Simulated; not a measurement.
# SmMg3Al: a trial structure relaxed, part 2 of 2

The task: take a trial cell of SmMg3Al to zero force and stress.

DFT PBE, scalar-relativistic, plane waves, PAW; 4f electrons in the core of a trivalent norm-conserving potential. Earlier steps stand in the parts before.

**5. Results**

What follows sums up all 2 parts. Changes of volume or cell count from the first structure of part 1.

```
                              quantity                                                                      value
symmetry at the end (tolerance 0.05 Å)                                                space group Pm-3m (No. 221)
                     conventional cell  a = 5.140 Å, b = 5.140 Å, c = 5.140 Å, α = 90.00°, β = 90.00°, γ = 90.00°
                                volume                                                              27.16 Å³/atom
              energy over the elements                                                              +0.30 eV/atom
                       gap on the mesh                                                               none (metal)
```

The space group Pm-3m (No. 221) is kept, and the volume per atom grows by 33.3 % from the first guess. With a positive formation energy it can't be a ground state. No finished test with a distortion of lower symmetry is shown, so the end may be a saddle point. The runs treat Sm without spin-orbit coupling. The lanthanide's 4f electrons sit in the core of its potential, so it is trivalent by construction and shows no f bands or moments.

Wall time of the runs with 5 atoms in the input, where recorded: PBE single point, 9.8 s; PBE cell relaxation (2 runs), 42 to 98 s each. They ran on one thread of AMD EPYC (Zen 3). Launch command: `dft run input.yaml --threads 1 --pin off --max-ram 2560MiB --backend cpu --events-out ev --progress --plain --runs-dir out`. The times give a sense of scale, and aren't a controlled comparison. The hosts were shared, and the program was a development build.
